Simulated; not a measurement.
# AlCu3: scans of the energy surface, part 2 of 3

The task, for AlCu3: break the symmetry and see whether a relaxation comes back.

DFT PBEsol, scalar-relativistic, plane waves, PAW. The steps go on from the part before.

### 4 Single point of the disturbed structure

File input.yaml:

```yaml
crystal:
  lattice:
    - [5.1407270496, 0.0, 0.0]
    - [-2.5703635248, 4.4520002189, 0.0]
    - [0.0, 0.0, 4.1787532214]
  atoms:
    - { symbol: Al, position: [0.7081414512, 0.3323855216, 0.2346701014] }
    - { symbol: Al, position: [0.3748081179, 0.6657188549, 0.7346701014] }
    - { symbol: Cu, position: [0.3167975626, 0.1656271827, 0.7551099662] }
    - { symbol: Cu, position: [0.8208638264, 0.1656271827, 0.7551099662] }
    - { symbol: Cu, position: [0.8208638264, 0.6696934465, 0.7551099662] }
    - { symbol: Cu, position: [0.655552581, 0.8350046919, 0.2551099662] }
    - { symbol: Cu, position: [0.1514863172, 0.8350046919, 0.2551099662] }
    - { symbol: Cu, position: [0.1514863172, 0.3309384281, 0.2551099662] }
basis:
  ecutwfc: 420
kpoints:
  mp_grid: { grid: [12, 12, 8] }
hamiltonian:
  xc: pbesol
scf:
  occupations: { method: gaussian, width: 0.15 }
output:
  forces: true
  stress: true
  eigenvalues: true
  write_density: true
  write_potential: true
  elf: true
  volumetric_format: npy
```

Launch:

```
$ dft run input.yaml --threads 2 --pin off --max-ram 5120MiB --backend cpu --events-out ev --progress --plain --runs-dir out
```

Standard output:

```text
Warning: RAYON_NUM_THREADS=2 ignored (pool sized by the plan → 2); use --threads N
Engine: dft, x86_64-unknown-linux-gnu
Pseudopotentials: kind: paw
Pseudopotential: Al, paw, valence charge 3, recommended cutoff 420 eV (normal), Al.paw
Pseudopotential: Cu, paw, valence charge 19, recommended cutoff 420 eV (normal), Cu.paw
Functional definition: PBEsol
  exchange = pbesol_x
  correlation = pbesol_c
Crystal: 8 atoms, lattice volume = 95.637 Å³
Basis set: ecut = 420 eV, 1867 PW (Γ), exchange–correlation on 72×72×60 points (8 copies of the dense FFT grid, shifted against one another)
Bands: 72, of which v1, the nominal top of the filled ones, is band 60 counted from 1 (59 counted from 0)
Symmetry: 1 space group operations
Space group: P1 (ITA 1), of the structure as read, at distance tolerance 4.6e-5 Å
k-points: 580 of 1152 (time reversal used)
Non-local potential: Al, projectors of the file, l = 0: 2, l = 1: 2, l = 2: 1
Non-local potential: Cu, projectors of the file, l = 0: 3, l = 1: 2, l = 2: 3, l = 3: 1
PAW form: soft (Blöchl's): semilocal exchange-correlation on the pseudo side does not see the compensation charge
PAW frozen core: Al, regenerated for the run's functional, and the local potential with it (the file was generated under x = pbe(κ = 0.804, μ = 0.2195149727645171), c = pbe(β = 0.06672455060314922))
PAW frozen core: Cu, regenerated for the run's functional, and the local potential with it (the file was generated under x = pbe(κ = 0.804, μ = 0.2195149727645171), c = pbe(β = 0.06672455060314922))
PAW one-centre angular grid: Al, 110 points (default); XC on 64 Gauss nodes
PAW one-centre angular grid: Cu, 590 points (default); XC on 64 Gauss nodes
Initial density: superposition of atomic densities (neutral atoms: chi_scale 0, normalization atom), corrected by the library's trained network
Initial wavefunctions: pseudopotential atomic-orbital guess
Functional: x = pbesol(κ = 0.804, μ = 0.12345679012345678), c = pbesol(β = 0.046)
SCF iter   1: F=—  HF=-40582.680460 eV  |F-HF|=—  |Δ(HF+E_count)|=         —  Δρ=1.58e-2  dr2=1.21e-1  ethr=1.77e-3  ⟨swp⟩=5.3  Hψ=151544  notcnv=0  defer=224
preconditioner: auto → Kerker (q_TF=auto, 2.833 Å⁻¹)  [metal: Δε(μ)=0.001 eV  Ē_g=8.861 eV  σ=0.150 eV  W_gap=0.00  n_scr=32 (ndim 8)  ℏωp=32.2 eV  f_vac=0.000  D(μ)=2.83/eV (n_scr^D=20)]
SCF iter   2: F=—  HF=-40582.653002 eV  |F-HF|=—  |Δ(HF+E_count)|=   2.75e-2  Δρ=1.39e-3  dr2=1.63e-3  ethr=1.01e-4  ⟨swp⟩=2.0  Hψ=70401  notcnv=0  defer=1088
SCF iter   3: F=—  HF=-40582.651704 eV  |F-HF|=—  |Δ(HF+E_count)|=   1.30e-3  Δρ=1.72e-3  dr2=1.89e-3  ethr=1.36e-6  ⟨swp⟩=2.0  Hψ=70243  notcnv=0  defer=1088
SCF iter   4: F=—  HF=-40582.651151 eV  |F-HF|=—  |Δ(HF+E_count)|=   5.52e-4  Δρ=6.28e-4  dr2=3.23e-4  ethr=1.36e-6  ⟨swp⟩=2.6  Hψ=57470  notcnv=0  defer=1088
SCF iter   5: F=—  HF=-40582.651078 eV  |F-HF|=—  |Δ(HF+E_count)|=   7.31e-5  Δρ=2.53e-4  dr2=5.97e-5  ethr=2.69e-7  ⟨swp⟩=2.0  Hψ=57585  notcnv=0  defer=1088
SCF iter   6: F=—  HF=-40582.651122 eV  |F-HF|=—  |Δ(HF+E_count)|=   4.33e-5  Δρ=7.75e-5  dr2=1.11e-5  ethr=4.98e-8  ⟨swp⟩=2.0  Hψ=59404  notcnv=0  defer=1088
SCF iter   7: F=—  HF=-40582.651120 eV  |F-HF|=—  |Δ(HF+E_count)|=   1.86e-6  Δρ=1.64e-5  dr2=6.56e-7  ethr=9.25e-9  ⟨swp⟩=2.1  Hψ=59328  notcnv=0  defer=1088
SCF iter   8: F=-40582.651120 eV  HF=-40582.651120 eV  |F-HF|=1.22e-8  |Δ(HF+E_count)|=   1.33e-7  Δρ=5.29e-6  dr2=2.19e-8  ethr=8.33e-11  ⟨swp⟩=11.4  Hψ=285873  notcnv=0
SCF 1 converged in 8 iterations: F = -40582.651120 eV  dr2 = 2.19e-8
SCF converged after 8 iterations
Free energy (F): -40582.651120 eV
Harris-Foulkes:  -40582.651120 eV  (|F-HF|=1.22e-8)
Internal energy: -40582.619010 eV  (E = F + TS)
E sigma→0 (E₀):  -40582.635065 eV
Entropy (-TS):   -0.032110 eV (-4.014 meV/atom)
Fermi energy:    15.454282 eV
--- Per-component energies (eV) ---
  E_band       = -2308.472253
  E_kinetic    = 1854.871171
  E_local      = -27964.909491  (includes V_loc(G=0)·N_el)
  E_nonlocal   = 2359.892701
  E_hartree    = 12444.212547
  E_xc         = -619.169019
  E_vxc        = -758.830086  (∫ρ·V_xc dr)
  E_paw        = -10658.863803  (= ΣΔE_a)
  E_vpaw       = -2687.914559  (= ΣTr[D̂ρ^β])
  E_aug_tail   = 0.001518  (compensation charges beyond the density's cutoff)
  E_ewald      = -17999.930125
  E_core_change = 1.275491  (= ΣΔE_core)
  E_smearing   = -0.032110  (= −TS)
  E_closure    = -0.000000  (closes the sum)
  Σ components = -40582.651120   (vs F -40582.651120, Δ=0.00e0)
--- Forces (eV/Å), atoms counted from 1 ---
  atom   1  Al    -2.37125930     0.23744891     0.63625075
  atom   2  Al    -2.35667472    -0.14615684     0.63413262
  atom   3  Cu     0.49627777    -0.32615095    -0.06559932
  atom   4  Cu     0.59906746     0.14454008    -0.41845896
  atom   5  Cu     1.27465951    -0.02397743    -0.15213979
  atom   6  Cu     0.60395013    -0.18536794    -0.41007015
  atom   7  Cu     0.48191992     0.28781872    -0.06475112
  atom   8  Cu     1.27207219     0.01184529    -0.15937948
  max |Σ_I F_I| component: 1.55e-5 eV/Å
--- Stress (GPa, compression-positive) ---
        5.596445      -0.043613      -0.393267
       -0.043613       2.548863       0.007949
       -0.393267       0.007949       2.361513
  P = ⅓ Tr σ = 3.5023 GPa (35.023 kbar)
--- Band table (eV; the first three rows and the last of 580) ---
  k-point 0: bands = ["-97.5866", "-97.5816", "-97.4963", "-97.4899", "-97.2987", "-97.2915", "-55.1664", "-55.1356", "-55.1181", "-55.1158", "-55.0863", "-55.0756", "-55.0531", "-55.0490", "-55.0049", "-54.9973", "-54.9569", "-54.9514", "-54.8735", "-54.8575", "-54.8137", "-54.7873", "-54.7726", "-54.7673", "4.6442", "9.0231", "10.0583", "10.1011", "10.2632", "10.4188", "10.4209", "10.6361", "10.7018", "10.9378", "11.0215", "11.1913", "11.2527", "11.6784", "11.6999", "11.7105", "11.8147", "11.8261", "11.9819", "11.9864", "12.2941", "12.3399", "12.5170", "12.5475", "12.5496", "12.6171", "12.7477", "12.8080", "12.9420", "13.1668", "13.2183", "13.2680", "13.5622", "14.1132", "14.1255", "14.6417", "15.3781", "15.4465", "17.0717", "20.2617", "21.1384", "21.1398", "21.1531", "21.1599", "22.0795", "22.7315", "22.7336", "23.2587"]
  k-point 1: bands = ["-97.5865", "-97.5818", "-97.4963", "-97.4899", "-97.2986", "-97.2916", "-55.1658", "-55.1385", "-55.1165", "-55.1151", "-55.0858", "-55.0761", "-55.0531", "-55.0493", "-55.0047", "-54.9973", "-54.9569", "-54.9515", "-54.8730", "-54.8583", "-54.8123", "-54.7879", "-54.7727", "-54.7676", "4.7821", "8.9447", "10.0927", "10.0995", "10.1865", "10.3359", "10.5048", "10.6264", "10.6915", "11.0093", "11.0796", "11.1045", "11.1306", "11.4058", "11.7545", "11.9402", "11.9604", "12.0301", "12.0579", "12.0872", "12.2714", "12.3090", "12.3252", "12.4468", "12.4901", "12.6994", "12.7031", "12.8074", "12.8204", "13.1262", "13.1966", "13.2649", "13.6119", "14.0504", "14.0562", "14.6901", "15.3325", "15.3985", "17.9416", "19.6497", "19.9890", "19.9901", "20.5138", "20.5369", "21.2481", "23.7969", "23.8199", "24.1357"]
  k-point 2: bands = ["-97.5859", "-97.5823", "-97.4963", "-97.4899", "-97.2983", "-97.2919", "-55.1640", "-55.1444", "-55.1142", "-55.1131", "-55.0847", "-55.0772", "-55.0531", "-55.0501", "-55.0044", "-54.9971", "-54.9570", "-54.9516", "-54.8718", "-54.8603", "-54.8085", "-54.7898", "-54.7729", "-54.7682", "5.1910", "8.5776", "9.7985", "10.1194", "10.1822", "10.2315", "10.5841", "10.6508", "10.7711", "11.0123", "11.0237", "11.1691", "11.2384", "11.2642", "11.7744", "11.8793", "12.0012", "12.0147", "12.2174", "12.2548", "12.2989", "12.3571", "12.3731", "12.4319", "12.4555", "12.7459", "12.7842", "12.8681", "12.9427", "13.0054", "13.1989", "13.2559", "13.7964", "13.8364", "13.8533", "14.7241", "15.1626", "15.2208", "18.6967", "18.7770", "18.8120", "19.2415", "19.3218", "19.7406", "20.2140", "25.3922", "25.4754", "25.8670"]
  k-point 579: bands = ["-97.5846", "-97.5835", "-97.4963", "-97.4900", "-97.2979", "-97.2923", "-55.1577", "-55.1528", "-55.1113", "-55.1095", "-55.0828", "-55.0772", "-55.0498", "-55.0487", "-55.0041", "-54.9978", "-54.9561", "-54.9542", "-54.8703", "-54.8664", "-54.8010", "-54.7968", "-54.7745", "-54.7718", "7.9802", "8.1110", "8.6247", "8.7584", "10.2124", "10.4783", "10.5145", "10.6747", "10.9022", "11.1115", "11.1876", "11.2506", "11.3532", "11.4042", "11.4911", "11.5261", "11.6173", "11.7766", "11.8412", "11.9070", "12.1506", "12.2081", "12.2205", "12.2957", "12.3499", "12.3635", "12.6163", "12.7028", "12.7471", "12.7680", "12.9944", "13.0906", "13.1163", "13.2195", "14.5054", "14.5231", "14.7837", "14.8192", "20.6524", "20.6865", "20.9867", "21.2009", "22.0019", "22.1977", "22.3318", "22.6084", "24.4416", "24.7062"]
```

Wall time 82 s (2 threads of AMD EPYC 9R45 (Zen 5), shared host); peak memory 2.6 GiB.

Density in a lattice plane of the grid's cell (edges 5.14 and 5.14 Å, at 0.235 of the third edge), which holds Al and Cu.

Values in e/Å³, 12 rows by 12 columns:
```
 0.34  2.97 16.63  9.64  1.07  0.27  0.34  2.66 16.05 10.44  1.20  0.27
 1.18 21.09 52.59  8.84  0.59  0.29  1.04 18.91 53.64 10.11  0.65  0.29
 2.16 14.89 10.95  1.22  0.28  0.33  1.92 14.14 11.76  1.37  0.30  0.36
 0.94  1.58  0.71  0.28  0.24  0.33  0.84  1.56  0.73  0.29  0.26  0.36
 0.34  0.31  0.30  0.30  0.29  0.27  0.28  0.26  0.24  0.23  0.26  0.31
 0.28  0.35  0.85  1.27  0.58  0.25  0.18  0.18  0.21  0.19  0.22  0.27
 0.42  2.65 14.83  9.11  1.05  0.22  0.17  0.17  0.12  0.08  0.14  0.29
 1.19 20.09 52.96  9.36  0.59  0.20  0.19  0.13  0.07  0.07  0.19  0.36
 2.20 16.02 12.44  1.34  0.25  0.18  0.19  0.11  0.08  0.15  0.30  0.43
 0.96  1.76  0.78  0.28  0.21  0.20  0.20  0.18  0.21  0.29  0.32  0.38
 0.30  0.30  0.29  0.30  0.27  0.22  0.21  0.24  0.31  0.37  0.34  0.29
 0.22  0.33  0.93  1.41  0.59  0.25  0.22  0.35  0.93  1.46  0.65  0.27
```
Columns run along the first of these edges and rows up along the second, over one cell in 12 and 12 even steps from the bottom left corner. Atoms in the plane (fractional): Al at (0.71, 0.33), Cu at (0.66, 0.84), Cu at (0.15, 0.84), Cu at (0.15, 0.33).

ELF in the same plane.

Ten even steps from '0' (0.02) to '9' (0.88):
```
211233321123222233321122
113576421122122577421122
125998421222125898421221
237985211221236985311221
235542112221235542112221
222221123221122221223322
221112233321111112344432
222222222222111234555543
433221111222223345566654
532111111122334554334555
422233321123344321001355
222466421123443100000354
225898421134541001101453
237985211245530011013542
235642112345520000135532
222221123455531012455421
111112233455544445554321
111222222345555554433222
222221111234444332222222
321112111123432222211122
```
Columns run along the first of these edges and rows up along the second, over one cell in 24 and 20 even steps from the bottom left corner. Atoms in the plane (fractional): Al at (0.71, 0.33), Cu at (0.66, 0.84), Cu at (0.15, 0.84), Cu at (0.15, 0.33).

Both are smooth fields of the valence electrons: close to the nuclei they are not physical.

The highest ELF values outside the cores: 0.57 beside Al, off the lines to its neighbours, 1.0 Å from Al; 0.55 on the Al–Cu line, 1.0 Å from Al.

### 5 Relaxation of the disturbed structure

Changes to input.yaml since step 4:

```diff
@@ -26,5 +26,5 @@
   eigenvalues: true
-  write_density: true
-  write_potential: true
-  elf: true
-  volumetric_format: npy
+relax:
+  adjacent_minimum: "off"
+  f_tol: 0.01
+  max_steps: 80
```

Launch:

```
$ dft run input.yaml --threads 2 --pin off --max-ram 5120MiB --backend cpu --events-out ev --progress --plain --runs-dir out
```

Standard output, cut to the lines that bear on the results:

```text
Warning: output.stress: scf.convergence.dr2_threshold = 1e-7 eV (the SCF's general default) is looser than the 8e-10 eV advised for a printed stress (1e-10 eV for each atom of the cell: 8). What an SCF threshold leaves in a stress goes as its square root, and in the free energy as the [...]
Warning: RAYON_NUM_THREADS=2 ignored (pool sized by the plan → 2); use --threads N
[...]
[... 3 set-up lines as earlier in the session ...]
[...]
    - { symbol: Al, position: [0.6666585490934476, 0.33331036107924994, 0.24999793726905276] }
    - { symbol: Al, position: [0.33334742818065716, 0.6666895312138947, 0.7499981785014826] }
    - { symbol: Cu, position: [0.3305920975849876, 0.16531093657492785, 0.7499926715450425] }
    - { symbol: Cu, position: [0.8347138098090781, 0.1653085214209081, 0.7500104408431825] }
    - { symbol: Cu, position: [0.8346952433841057, 0.6693895181119928, 0.7499986571663135] }
    - { symbol: Cu, position: [0.6694052510170713, 0.8346910007493037, 0.25001041421905346] }
    - { symbol: Cu, position: [0.16528154303552317, 0.8346896907489485, 0.24999259432803053] }
    - { symbol: Cu, position: [0.16530607779512932, 0.330610440400774, 0.24999910612784207] }
```

Run time: 5.1 min. Hardware: 2 threads of AMD EPYC 9R45 (Zen 5), shared host; peak memory 2.7 GiB.

The steps of the relaxation:

| step | energy from step 1 (eV/cell) | largest force component (eV/Å) |
| --- | --- | --- |
| 1 | 0.0000 | 2.3712 |
| 2 | -0.3736 | 1.5561 |
| 3 | -0.6987 | 0.0167 |
| 4 | -0.6987 | 0.0167 |
| 5 | -0.6989 | 0.0003 |

Step 1 is the start.

### 6 The disturbance

All atoms moved at random, sigma 0.25 Å a component. Displacements in the unstrained cell, with the mean shift removed:

```
atom  ux (Å)  uy (Å)  uz (Å)
 Al1   0.333   0.020  -0.262
 Al2   0.004  -0.165   0.305
 Cu3  -0.310  -0.028  -0.179
 Cu4  -0.124   0.086  -0.100
 Cu5  -0.265   0.086  -0.001
 Cu6   0.454   0.080  -0.459
 Cu7   0.017   0.098   0.405
 Cu8  -0.109  -0.176   0.291
```

### 7 The disturbed cell, one point

File input.yaml:

```yaml
crystal:
  lattice:
    - [5.1407270496, 0.0, 0.0]
    - [-2.5703635248, 4.4520002189, 0.0]
    - [0.0, 0.0, 4.1787532214]
  atoms:
    - { symbol: Al, position: [0.7335584245, 0.3377592227, 0.1872621875] }
    - { symbol: Al, position: [0.3156642266, 0.629667067, 0.8230265457] }
    - { symbol: Cu, position: [0.2671323046, 0.1590249805, 0.7071768621] }
    - { symbol: Cu, position: [0.8202486903, 0.1845913038, 0.7259665169] }
    - { symbol: Cu, position: [0.7927165597, 0.6886592699, 0.7498292084] }
    - { symbol: Cu, position: [0.7666552855, 0.8525592551, 0.1401231534] }
    - { symbol: Cu, position: [0.179644731, 0.8566377465, 0.346884473] }
    - { symbol: Cu, position: [0.1243797779, 0.2911011545, 0.319731053] }
basis:
  ecutwfc: 420
kpoints:
  mp_grid: { grid: [12, 12, 8] }
hamiltonian:
  xc: pbesol
scf:
  occupations: { method: gaussian, width: 0.15 }
output:
  forces: true
  stress: true
  eigenvalues: true
```

Launch:

```
$ dft run input.yaml --threads 2 --pin off --max-ram 5120MiB --backend cpu --events-out ev --progress --plain --runs-dir out
```

Standard output, cut to the lines that bear on the results:

```text
Warning: RAYON_NUM_THREADS=2 ignored (pool sized by the plan → 2); use --threads N
[...]
[... 4 set-up lines as earlier in the session ...]
[...]
Crystal: 8 atoms, lattice volume = 95.637 Å³
[...]
  atom   5  Cu     3.13740025    -4.08454631    -7.60372447
  atom   6  Cu    -3.71596611     1.68240648     7.68349232
  atom   7  Cu     2.45579128    -2.64340386    -3.02553000
  atom   8  Cu     1.10442138     3.39468835    -4.14109784
[...]
--- Stress (GPa, compression-positive) ---
       21.331628      -8.357152      -3.982796
       -8.357152      19.688454      12.670601
       -3.982796      12.670601      46.392177
  P = ⅓ Tr σ = 29.1374 GPa (291.374 kbar)
--- Band table (eV; the first three rows and the last of 580) ---
[...]
```

Run time: 66 s. Hardware: 2 threads of AMD EPYC 9R45 (Zen 5), shared host; peak memory 2.6 GiB.

(Part 2 of 3 ends here.)
